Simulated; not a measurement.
# LaNi2Ge2: relaxing cell and atoms, phonons and elastic constants

The task, for LaNi2Ge2: 4 runs in a chain (relaxing cell and atoms, phonons and elastic constants).

Program: an electronic-structure code. Level of theory: DFT PBEsol, scalar-relativistic, plane waves, PAW. These are calculated values, not measurements.

**What was measured.**

“Structural, Thermal, Magnetic and Electronic Transport Properties of the LaNi2(Ge1-xPx)2 System”, 2011, arxiv:1112.1864 reports, for a ceramic of LaNi2Ge2: debye temperature 297 ± 2 K; lattice constant a 4.18586 ± 0.00004 Å at 300 K; lattice constant c 9.9042 ± 0.0001 Å at 300 K.

The results are compared with them further down.

**1. The system as given**

The structure is tetragonal, space group I4/mmm (No. 139). The conventional cell has a = 4.152 Å, b = 4.152 Å, c = 9.790 Å, α = 90.00°, β = 90.00°, γ = 90.00°. Around La (site symmetry 4/mmm) lie 8 Ni at 3.21 Å and 10 Ge at 3.22 to 3.58 Å. Ni (site symmetry -4m2) has 4 Ge at 2.36 Å as nearest neighbours. Ge (site symmetry 4mm) is surrounded by 4 Ni at 2.36 Å and 1 Ge at 2.64 Å.

As a file:

```cif
data_structure
_symmetry_space_group_name_H-M 'I4/mmm'
_symmetry_Int_Tables_number 139
_cell_length_a 4.1525
_cell_length_b 4.1525
_cell_length_c 9.7902
_cell_angle_alpha 90.000
_cell_angle_beta 90.000
_cell_angle_gamma 90.000
_cell_volume 168.81
loop_
_atom_site_label
_atom_site_type_symbol
_atom_site_symmetry_multiplicity
_atom_site_Wyckoff_symbol
_atom_site_fract_x
_atom_site_fract_y
_atom_site_fract_z
_atom_site_occupancy
La1 La 2 a 0.00000 0.00000 0.00000 1
Ni1 Ni 4 d 0.00000 0.50000 0.25000 1
Ge1 Ge 4 e 0.00000 0.00000 0.36522 1
```

**2. Relaxing cell and atoms: LaNi2Ge2, no spin**

File input.yaml:

```yaml
crystal:
  lattice:
    - [-2.076238, 2.076238, 4.895097]
    - [2.076238, -2.076238, 4.895097]
    - [2.076238, 2.076238, -4.895097]
  atoms:
    - { symbol: La, position: [0.0, 0.0, 0.0] }
    - { symbol: Ni, position: [0.75, 0.25, 0.5] }
    - { symbol: Ni, position: [0.25, 0.75, 0.5] }
    - { symbol: Ge, position: [0.365219, 0.365219, 0.0] }
    - { symbol: Ge, position: [0.634781, 0.634781, 0.0] }
scf:
  occupations: { method: fermi_dirac, width: 0.05 }
output:
  forces: true
  stress: true
  eigenvalues: true
  write_density: true
  write_potential: true
  elf: true
  volumetric_format: npy
hamiltonian:
  xc: pbesol
relax:
  f_tol: 0.0005
  max_steps: 60
  cell: { stress_tol: 0.01 }
kpoints:
  mp_grid: { grid: [16, 16, 16] }
```

On the command line:

```sh
$ dft run input.yaml --threads 8 --pin off --max-ram 16384MiB --backend cpu --events-out ev --progress --plain --runs-dir out
```

What it wrote:

```text
Warning: RAYON_NUM_THREADS=8 ignored (pool sized by the plan → 8); use --threads N
Engine: dft, x86_64-unknown-linux-gnu
Pseudopotentials: kind: paw
Pseudopotential: La, paw, valence charge 11, recommended cutoff 420 eV (normal), La.paw
Pseudopotential: Ni, paw, valence charge 18, recommended cutoff 420 eV (normal), Ni.paw
Pseudopotential: Ge, paw, valence charge 14, recommended cutoff 420 eV (normal), Ge.paw
Functional definition: PBEsol
  exchange = pbesol_x
  correlation = pbesol_c
Crystal: 5 atoms, lattice volume = 84.406 Å³
Basis set: ecut = 420 eV, 1661 PW (Γ), exchange–correlation on 80×80×80 points (8 copies of the dense FFT grid, shifted against one another)
Bands: 45, of which v1, the nominal top of the filled ones, is band 38 counted from 1 (37 counted from 0)
Symmetry: 16 space group operations
Space group: I4/mmm (ITA 139), of the structure as read, at distance tolerance 4.4e-5 Å
k-points: 349 of 4096
Non-local potential: La, projectors of the file, l = 0: 3, l = 1: 2, l = 2: 2, l = 3: 3
Non-local potential: Ni, projectors of the file, l = 0: 3, l = 1: 2, l = 2: 3, l = 3: 1
Non-local potential: Ge, projectors of the file, l = 0: 2, l = 1: 2, l = 2: 3, l = 3: 1
PAW form: soft (Blöchl's): semilocal exchange-correlation on the pseudo side does not see the compensation charge
PAW frozen core: La, regenerated for the run's functional, and the local potential with it (the file was generated under x = pbe(κ = 0.804, μ = 0.2195149727645171), c = pbe(β = 0.06672455060314922))
PAW frozen core: Ni, regenerated for the run's functional, and the local potential with it (the file was generated under x = pbe(κ = 0.804, μ = 0.2195149727645171), c = pbe(β = 0.06672455060314922))
PAW frozen core: Ge, regenerated for the run's functional, and the local potential with it (the file was generated under x = pbe(κ = 0.804, μ = 0.2195149727645171), c = pbe(β = 0.06672455060314922))
PAW one-centre angular grid: La, 590 points (default); XC on 64 Gauss nodes
PAW one-centre angular grid: Ni, 590 points (default); XC on 64 Gauss nodes
PAW one-centre angular grid: Ge, 590 points (default); XC on 64 Gauss nodes
Initial density: superposition of atomic densities (neutral atoms: chi_scale 0, normalization atom), corrected by the library's trained network
Initial wavefunctions: pseudopotential atomic-orbital guess
Functional: x = pbesol(κ = 0.804, μ = 0.12345679012345678), c = pbesol(β = 0.046)
SCF iter   1: F=—  HF=-26281.887791 eV  |F-HF|=—  |Δ(HF+E_count)|=         —  Δρ=1.41e-2  dr2=1.05e-1  ethr=1.77e-3  ⟨swp⟩=5.9  Hψ=54339  notcnv=0  defer=12
preconditioner: auto → Kerker (q_TF=auto, 2.675 Å⁻¹)  [metal: Δε(μ)=0.001 eV  Ē_g=13.843 eV  σ=0.050 eV  W_gap=0.01  n_scr=32 (ndim 8)  ℏωp=30.5 eV  f_vac=0.000  D(μ)=4.23/eV (n_scr^D=32)]
SCF iter   2: F=—  HF=-26281.874840 eV  |F-HF|=—  |Δ(HF+E_count)|=   1.30e-2  Δρ=2.34e-3  dr2=3.00e-3  ethr=1.40e-4  ⟨swp⟩=2.0  Hψ=33260  notcnv=0  defer=472
SCF iter   3: F=—  HF=-26281.874470 eV  |F-HF|=—  |Δ(HF+E_count)|=   3.70e-4  Δρ=9.55e-4  dr2=5.70e-4  ethr=4.01e-6  ⟨swp⟩=2.0  Hψ=16135  notcnv=0  defer=472
SCF iter   4: F=—  HF=-26281.874378 eV  |F-HF|=—  |Δ(HF+E_count)|=   9.22e-5  Δρ=2.42e-4  dr2=4.83e-5  ethr=7.60e-7  ⟨swp⟩=2.0  Hψ=25387  notcnv=0  defer=472
SCF iter   5: F=—  HF=-26281.874369 eV  |F-HF|=—  |Δ(HF+E_count)|=   9.17e-6  Δρ=1.59e-4  dr2=2.10e-5  ethr=6.44e-8  ⟨swp⟩=2.0  Hψ=27206  notcnv=0  defer=472
SCF iter   6: F=—  HF=-26281.874364 eV  |F-HF|=—  |Δ(HF+E_count)|=   4.51e-6  Δρ=6.63e-5  dr2=2.68e-6  ethr=2.81e-8  ⟨swp⟩=2.0  Hψ=25893  notcnv=0  defer=472
SCF iter   7: F=—  HF=-26281.874364 eV  |F-HF|=—  |Δ(HF+E_count)|=   1.08e-7  Δρ=9.76e-6  dr2=1.40e-7  ethr=3.57e-9  ⟨swp⟩=2.4  Hψ=25538  notcnv=0  defer=472
SCF iter   8: F=-26281.874364 eV  HF=-26281.874364 eV  |F-HF|=1.27e-8  |Δ(HF+E_count)|=   1.80e-8  Δρ=3.00e-6  dr2=1.49e-8  ethr=1.33e-10  ⟨swp⟩=13.6  Hψ=109152  notcnv=0
SCF 1 converged in 8 iterations: F = -26281.874364 eV  dr2 = 1.49e-8
relax step   1: F+E_penalty+E_count = -26281.87436434 eV  Δ(F+E_penalty+E_count) = +0.000e0 eV  max|allowed force component| = 2.024e-3 eV/Å  Δτ_max = 0.0000 Å  P = +0.029 GPa  Ω = 84.406 Å³  (8 SCF iters, dr2 threshold 1.00e-7 eV, accepted)
Crystal: 5 atoms, lattice volume = 84.439 Å³
Initial density: handed on by an earlier stage of this run
Initial wavefunctions: those handed on with the density
iter 1 solved again at ethr=2.48e-8 eV; its pass at ethr=3.10e-3 eV (dr2=1.86e-5 eV) is discarded
SCF iter   1: F=—  HF=-26281.874386 eV  |F-HF|=—  |Δ(HF+E_count)|=         —  Δρ=1.24e-4  dr2=1.66e-5  ethr=2.48e-8  ⟨swp⟩=2.5  Hψ=71008  notcnv=0
preconditioner: auto → Kerker (q_TF=auto, 2.675 Å⁻¹)  [metal: Δε(μ)=0.002 eV  Ē_g=13.861 eV  σ=0.050 eV  W_gap=0.01  n_scr=32 (ndim 8)  ℏωp=30.5 eV  f_vac=0.000  D(μ)=4.14/eV (n_scr^D=32)]
SCF iter   2: F=—  HF=-26281.874386 eV  |F-HF|=—  |Δ(HF+E_count)|=   3.91e-7  Δρ=3.97e-5  dr2=3.27e-6  ethr=2.22e-8  ⟨swp⟩=1.1  Hψ=15827  notcnv=0
SCF iter   3: F=—  HF=-26281.874386 eV  |F-HF|=—  |Δ(HF+E_count)|=   6.40e-7  Δρ=2.54e-5  dr2=1.08e-6  ethr=4.36e-9  ⟨swp⟩=2.2  Hψ=27817  notcnv=0
SCF iter   4: F=—  HF=-26281.874385 eV  |F-HF|=—  |Δ(HF+E_count)|=   1.64e-7  Δρ=7.72e-6  dr2=4.84e-8  ethr=1.44e-9  ⟨swp⟩=2.0  Hψ=22401  notcnv=0
iter 5 did not close the SCF: its close was put off for the readings that it lacked (scf_convergence_deferred on its scf_iter line)
SCF iter   5: F=-26281.874385 eV  HF=-26281.874385 eV  |F-HF|=7.25e-9  |Δ(HF+E_count)|=   9.55e-9  Δρ=2.24e-6  dr2=3.70e-9  ethr=6.45e-11  ⟨swp⟩=2.0  Hψ=27036  notcnv=0
SCF iter   6: F=-26281.874385 eV  HF=-26281.874385 eV  |F-HF|=2.62e-10  |Δ(HF+E_count)|=   2.40e-9  Δρ=8.90e-7  dr2=7.12e-10  ethr=4.93e-12  ⟨swp⟩=6.7  Hψ=95715  notcnv=0
SCF 2 converged in 6 iterations: F = -26281.874385 eV  dr2 = 7.12e-10
relax step   2: F+E_penalty+E_count = -26281.87438539 eV  Δ(F+E_penalty+E_count) = -2.105e-5 eV  max|allowed force component| = 1.575e-3 eV/Å  Δτ_max = 0.0001 Å  P = -0.011 GPa  Ω = 84.439 Å³  energy of the carried Pulay correction = -6.460e-6 eV  (6 SCF iters, dr2 threshold 2.66e-8 eV, accepted)
Crystal: 5 atoms, lattice volume = 84.434 Å³
iter 1 solved again at ethr=1.30e-8 eV; its pass at ethr=3.10e-3 eV (dr2=9.76e-6 eV) is discarded
SCF iter   1: F=—  HF=-26281.874389 eV  |F-HF|=—  |Δ(HF+E_count)|=         —  Δρ=1.00e-4  dr2=9.46e-6  ethr=1.30e-8  ⟨swp⟩=2.1  Hψ=69902  notcnv=0
preconditioner: auto → Kerker (q_TF=auto, 2.675 Å⁻¹)  [metal: Δε(μ)=0.001 eV  Ē_g=13.861 eV  σ=0.050 eV  W_gap=0.00  n_scr=32 (ndim 8)  ℏωp=30.5 eV  f_vac=0.000  D(μ)=4.14/eV (n_scr^D=32)]
SCF iter   2: F=—  HF=-26281.874388 eV  |F-HF|=—  |Δ(HF+E_count)|=   5.97e-7  Δρ=2.46e-5  dr2=1.29e-6  ethr=1.26e-8  ⟨swp⟩=1.3  Hψ=16069  notcnv=0
SCF iter   3: F=—  HF=-26281.874390 eV  |F-HF|=—  |Δ(HF+E_count)|=   1.11e-6  Δρ=1.60e-5  dr2=4.81e-7  ethr=1.71e-9  ⟨swp⟩=2.3  Hψ=27894  notcnv=0
SCF iter   4: F=—  HF=-26281.874389 eV  |F-HF|=—  |Δ(HF+E_count)|=   6.61e-8  Δρ=6.00e-6  dr2=3.02e-8  ethr=6.42e-10  ⟨swp⟩=2.0  Hψ=19378  notcnv=0
iter 5 did not close the SCF: its close was put off for the readings that it lacked (scf_convergence_deferred on its scf_iter line)
SCF iter   5: F=-26281.874389 eV  HF=-26281.874389 eV  |F-HF|=4.77e-10  |Δ(HF+E_count)|=   6.86e-9  Δρ=7.97e-7  dr2=7.86e-10  ethr=4.02e-11  ⟨swp⟩=2.0  Hψ=22882  notcnv=0
SCF iter   6: F=-26281.874389 eV  HF=-26281.874389 eV  |F-HF|=2.91e-10  |Δ(HF+E_count)|=  1.24e-10  Δρ=4.52e-7  dr2=1.56e-10  ethr=1.05e-12  ⟨swp⟩=6.1  Hψ=91869  notcnv=0
SCF 3 converged in 6 iterations: F = -26281.874389 eV  dr2 = 1.56e-10
relax step   3: F+E_penalty+E_count = -26281.87438943 eV  Δ(F+E_penalty+E_count) = -4.035e-6 eV  max|allowed force component| = 1.721e-3 eV/Å  Δτ_max = 0.0001 Å  P = -0.001 GPa  Ω = 84.434 Å³  energy of the carried Pulay correction = -5.453e-6 eV  (6 SCF iters, dr2 threshold 1.36e-9 eV, accepted)
Crystal: 5 atoms, lattice volume = 84.438 Å³
iter 1 solved again at ethr=3.36e-10 eV; its pass at ethr=3.10e-3 eV (dr2=2.52e-7 eV) is discarded
SCF iter   1: F=—  HF=-26281.874387 eV  |F-HF|=—  |Δ(HF+E_count)|=         —  Δρ=1.67e-5  dr2=2.56e-7  ethr=3.36e-10  ⟨swp⟩=2.5  Hψ=67518  notcnv=0
preconditioner: auto → Kerker (q_TF=auto, 2.675 Å⁻¹)  [metal: Δε(μ)=0.001 eV  Ē_g=13.861 eV  σ=0.050 eV  W_gap=0.01  n_scr=32 (ndim 8)  ℏωp=30.5 eV  f_vac=0.000  D(μ)=4.14/eV (n_scr^D=32)]
SCF iter   2: F=—  HF=-26281.874389 eV  |F-HF|=—  |Δ(HF+E_count)|=   1.74e-6  Δρ=7.04e-6  dr2=5.97e-8  ethr=3.36e-10  ⟨swp⟩=1.0  Hψ=15710  notcnv=0
SCF iter   3: F=—  HF=-26281.874389 eV  |F-HF|=—  |Δ(HF+E_count)|=   8.26e-9  Δρ=2.31e-6  dr2=9.93e-9  ethr=7.96e-11  ⟨swp⟩=2.0  Hψ=20955  notcnv=0
SCF iter   4: F=—  HF=-26281.874389 eV  |F-HF|=—  |Δ(HF+E_count)|=   1.37e-9  Δρ=8.64e-7  dr2=5.27e-10  ethr=1.32e-11  ⟨swp⟩=2.0  Hψ=22259  notcnv=0
iter 5 did not close the SCF: its close was put off for the readings that it lacked (scf_convergence_deferred on its scf_iter line)
SCF iter   5: F=-26281.874389 eV  HF=-26281.874389 eV  |F-HF|=5.46e-11  |Δ(HF+E_count)|=  1.24e-10  Δρ=1.74e-7  dr2=3.00e-11  ethr=1.00e-12  ⟨swp⟩=2.0  Hψ=26939  notcnv=0
SCF iter   6: F=-26281.874389 eV  HF=-26281.874389 eV  |F-HF|=7.28e-12  |Δ(HF+E_count)|=  1.82e-11  Δρ=1.30e-7  dr2=1.38e-11  ethr=1.00e-12  ⟨swp⟩=5.5  Hψ=79682  notcnv=0
SCF 4 converged in 6 iterations: F = -26281.874389 eV  dr2 = 1.38e-11
relax step   4: F+E_penalty+E_count = -26281.87438901 eV  Δ(F+E_penalty+E_count) = +4.220e-7 eV  max|allowed force component| = 1.019e-4 eV/Å  Δτ_max = 0.0002 Å  P = -0.003 GPa  Ω = 84.438 Å³  energy of the carried Pulay correction = -6.151e-6 eV  (6 SCF iters, dr2 threshold 1.85e-10 eV, accepted)
Initial wavefunctions: pseudopotential atomic-orbital guess (no wavefunctions were taken with the density)
iter 1 solved again at ethr=2.03e-7 eV; its pass at ethr=3.10e-3 eV (dr2=1.52e-4 eV) is discarded
SCF iter   1: F=—  HF=-26281.874395 eV  |F-HF|=—  |Δ(HF+E_count)|=         —  Δρ=8.18e-7  dr2=1.15e-10  ethr=2.03e-7  ⟨swp⟩=4.0  Hψ=99110  notcnv=0
eigensolver tolerance schedule: the retry pair's looser diagonalisation over-reported the residual by 1321731.91 of it (diagonalisation noise at an unbounded share of the residual, at the tolerance the schedule requests for it); recorded, not acted on — ethr = c·dr2/N_el stays at c = 1.0e-1
SCF iter   2: F=—  HF=-26281.874395 eV  |F-HF|=—  |Δ(HF+E_count)|=   9.10e-7  Δρ=4.48e-7  dr2=3.08e-11  ethr=1.00e-12  ⟨swp⟩=4.8  Hψ=48009  notcnv=0
SCF iter   3: F=—  HF=-26281.874395 eV  |F-HF|=—  |Δ(HF+E_count)|=  3.27e-11  Δρ=1.90e-7  dr2=1.09e-11  ethr=1.00e-12  ⟨swp⟩=1.0  Hψ=15705  notcnv=0
iter 4 did not close the SCF: its close was put off for the readings that it lacked (scf_convergence_deferred on its scf_iter line)
SCF iter   4: F=-26281.874395 eV  HF=-26281.874395 eV  |F-HF|=1.09e-11  |Δ(HF+E_count)|=  1.46e-11  Δρ=5.70e-8  dr2=1.33e-12  ethr=1.00e-12  ⟨swp⟩=1.0  Hψ=15707  notcnv=0
iter 5 did not close the SCF: its close was put off for the readings that it lacked (scf_convergence_deferred on its scf_iter line)
SCF iter   5: F=-26281.874395 eV  HF=-26281.874395 eV  |F-HF|=1.09e-11  |Δ(HF+E_count)|=  1.09e-11  Δρ=2.55e-8  dr2=4.15e-13  ethr=1.00e-12  ⟨swp⟩=1.0  Hψ=15718  notcnv=0
iter 6 did not close the SCF: its close was put off for the readings that it lacked (scf_convergence_deferred on its scf_iter line)
SCF iter   6: F=-26281.874395 eV  HF=-26281.874395 eV  |F-HF|=3.64e-12  |Δ(HF+E_count)|=  3.64e-12  Δρ=8.81e-9  dr2=8.38e-14  ethr=1.00e-12  ⟨swp⟩=1.0  Hψ=15717  notcnv=0
iter 7 did not close the SCF: its close was put off for the readings that it lacked (scf_convergence_deferred on its scf_iter line)
SCF iter   7: F=-26281.874395 eV  HF=-26281.874395 eV  |F-HF|=7.28e-12  |Δ(HF+E_count)|=  7.28e-12  Δρ=3.31e-9  dr2=1.56e-14  ethr=1.00e-12  ⟨swp⟩=1.1  Hψ=15731  notcnv=0
SCF iter   8: F=-26281.874395 eV  HF=-26281.874395 eV  |F-HF|=3.64e-12  |Δ(HF+E_count)|=  3.64e-12  Δρ=9.93e-10  dr2=9.64e-16  ethr=1.00e-12  ⟨swp⟩=4.0  Hψ=53345  notcnv=0
SCF 5 converged in 8 iterations: F = -26281.874395 eV  dr2 = 9.64e-16
relax step   5: F+E_penalty+E_count = -26281.87439544 eV  Δ(F+E_penalty+E_count) = -6.437e-6 eV  max|allowed force component| = 1.022e-4 eV/Å  Δτ_max = 0.0000 Å  P = -0.003 GPa  Ω = 84.438 Å³  stress off target by 3.84e-3 GPa  SCF on the basis re-selected at this cell (its energy is not comparable with the rows above)  (8 SCF iters)
basis re-selected at this cell: Δ(F+E_penalty+E_count) = -6.437e-6 eV, ΔP = -0.000 GPa vs the last step (what re-selecting the basis moved, of the pressure what is left beyond the Pulay correction that the steps carried, after the strain that the cell walked since its last selection, with what the two solves' SCF thresholds leave and, on support functions, any second-order correction that the steps lacked; it is no measure of the basis error at this ecutwfc). This SCF's stress stands 3.84e-3 GPa from its target on what of the cell is left free (relax.cell.stress_tol is 1.00e-2 GPa) and its largest allowed force component is 1.02e-4 eV/Å (relax.f_tol is 5.00e-4 eV/Å): within both
SCF converged after 8 iterations
Free energy (F): -26281.874395 eV
Harris-Foulkes:  -26281.874395 eV  (|F-HF|=3.64e-12)
Internal energy: -26281.840241 eV  (E = F + TS)
E sigma→0 (E₀):  -26281.857318 eV
Entropy (-TS):   -0.034154 eV (-6.831 meV/atom)
Fermi energy:    14.248038 eV
--- Per-component energies (eV) ---
  E_band       = -834.716564
  E_kinetic    = 989.487720
  E_local      = -13987.490941  (includes V_loc(G=0)·N_el)
  E_nonlocal   = 2216.722242
  E_hartree    = 6098.873837
  E_xc         = -460.629919
  E_vxc        = -499.864110  (∫ρ·V_xc dr)
  E_paw        = -12483.721588  (= ΣΔE_a)
  E_vpaw       = -1751.320899  (= ΣTr[D̂ρ^β])
  E_aug_tail   = 0.001752  (compensation charges beyond the density's cutoff)
  E_ewald      = -8657.483304
  E_core_change = 2.399960  (= ΣΔE_core)
  E_smearing   = -0.034154  (= −TS)
  E_closure    = -0.000000  (closes the sum)
  Σ components = -26281.874395   (vs F -26281.874395, Δ=0.00e0)
--- Forces (eV/Å), atoms counted from 1 ---
  atom   1  La     0.00000000     0.00000000     0.00000000
  atom   2  Ni    -0.00000000    -0.00000000     0.00000000
  atom   3  Ni    -0.00000000     0.00000000     0.00000000
  atom   4  Ge     0.00000000     0.00000000    -0.00010216
  atom   5  Ge    -0.00000000     0.00000000     0.00010216
  max |Σ_I F_I| component: 6.94e-17 eV/Å
--- Stress (GPa, compression-positive) ---
       -0.002500       0.000000       0.000000
        0.000000      -0.002500       0.000000
        0.000000       0.000000      -0.003838
  P = ⅓ Tr σ = -0.0029 GPa (-0.029 kbar)
--- Band table (eV; the first three rows and the last of 349) ---
  k-point 0: bands = ["-88.4926", "-88.4904", "-49.0598", "-49.0567", "-49.0527", "-49.0527", "-49.0360", "-49.0360", "-17.7665", "-9.8389", "-9.7886", "-9.7886", "-9.7453", "-9.7453", "-9.7291", "-9.7272", "-9.7143", "-9.7143", "-9.6979", "-1.6191", "-1.4352", "-1.4352", "3.2533", "6.9447", "9.0514", "11.3629", "11.3629", "11.6522", "11.9933", "11.9933", "12.3747", "12.6319", "12.9140", "12.9140", "12.9725", "13.0193", "13.4736", "13.8041", "15.6917", "15.6917", "16.1993", "16.9012", "17.0281", "17.0406", "17.0406"]
  k-point 1: bands = ["-88.4926", "-88.4904", "-49.0597", "-49.0567", "-49.0528", "-49.0520", "-49.0367", "-49.0359", "-17.7646", "-9.8390", "-9.7889", "-9.7887", "-9.7455", "-9.7451", "-9.7290", "-9.7268", "-9.7143", "-9.7140", "-9.6982", "-1.6154", "-1.4633", "-1.4482", "3.3401", "6.9124", "9.1182", "11.2324", "11.3811", "11.7007", "11.7834", "11.9246", "12.5248", "12.6240", "12.8560", "12.9296", "12.9435", "13.0128", "13.5594", "13.7997", "15.3746", "15.7975", "16.3300", "16.9015", "17.0274", "17.0332", "17.0332"]
  k-point 2: bands = ["-88.4924", "-88.4905", "-49.0595", "-49.0569", "-49.0530", "-49.0501", "-49.0387", "-49.0358", "-17.7593", "-9.8391", "-9.7899", "-9.7891", "-9.7462", "-9.7446", "-9.7285", "-9.7259", "-9.7143", "-9.7133", "-9.6988", "-1.6049", "-1.5353", "-1.4853", "3.5795", "6.8316", "9.2845", "10.9454", "11.2809", "11.4360", "11.7792", "11.8550", "12.6190", "12.7074", "12.7755", "12.8629", "12.9821", "13.0550", "13.6672", "13.8063", "14.8169", "16.0595", "16.5943", "16.9008", "17.0095", "17.0120", "17.0170"]
  k-point 348: bands = ["-88.4926", "-88.4904", "-49.0598", "-49.0567", "-49.0527", "-49.0527", "-49.0360", "-49.0360", "-17.7641", "-9.8433", "-9.7965", "-9.7965", "-9.7369", "-9.7369", "-9.7341", "-9.7223", "-9.7078", "-9.7076", "-9.7047", "-1.7995", "-1.4402", "-1.4402", "4.7071", "4.8938", "10.2169", "11.1688", "11.1688", "11.6749", "11.8695", "11.8695", "11.8999", "11.9005", "12.9721", "13.4736", "13.4803", "13.4803", "14.6385", "15.3373", "16.3075", "16.4554", "16.6842", "16.6842", "16.9393", "17.1830", "17.1830"]
--- Relaxed structure (4 steps of the walk, 4 accepted, 1 SCFs on fresh bases) ---
  F+E_penalty+E_count = -26281.87439544 eV   max|allowed force component| = 1.022e-4 eV/Å   (the final SCF, on the basis selected at the relaxed cell)
  cell:  # Å, volume = 84.4376 Å³
    - [-2.0754927947532265, 2.0754927947532265, 4.900418985784646]
    - [2.0754927947532265, -2.0754927947532265, 4.900418985784646]
    - [2.0754927947532265, 2.0754927947532265, -4.900418985784646]
  atoms:
    - { symbol: La, position: [-4.152888233696911e-22, -4.152888233697714e-22, -1.5598992193503666e-34] }
    - { symbol: Ni, position: [0.75, 0.25, 0.5] }
    - { symbol: Ni, position: [0.25, 0.75, 0.5] }
    - { symbol: Ge, position: [0.36520856555378267, 0.36520856555378267, 8.669268423047577e-35] }
    - { symbol: Ge, position: [0.6347914344462176, 0.6347914344462176, 1.0823993841484222e-34] }
```

Run time: 28 s. Hardware: 8 threads of Intel Xeon 6975P-C (Granite Rapids), shared host; peak memory 1.3 GiB.

The steps of the relaxation:

```
step  energy from step 1 (eV/cell)  largest force component (eV/Å)  pressure (GPa)  volume (Å³)
   1                        0.0000                          0.0020            0.03        84.41
   2                        0.0000                          0.0016           -0.01        84.44
   3                        0.0000                          0.0017            0.00        84.43
   4                        0.0000                          0.0001            0.00        84.44
   5                        0.0000                          0.0001            0.00        84.44
```

Step 1 is the start. Step 5 repeats the geometry before it on a plane-wave basis chosen anew for that cell, so its energy need not be comparable with the rows above.

Lengths and angles in the start's conventional setting:

|  | before | after | change |
| --- | --- | --- | --- |
| a (Å) | 4.152 | 4.151 | 0.0 % |
| b (Å) | 4.152 | 4.151 | 0.0 % |
| c (Å) | 9.790 | 9.801 | +0.1 % |
| volume (Å³/atom) | 16.88 | 16.89 | 0.0 % |
| shortest distance (Å) | 2.363 | 2.363 | 0.0 % |
| space group (0.01 Å) | I4/mmm | I4/mmm | same |

Forces and stress were held to the start's 16 operations: a distortion of lower symmetry was not tested.

[end of part 1 of 3]
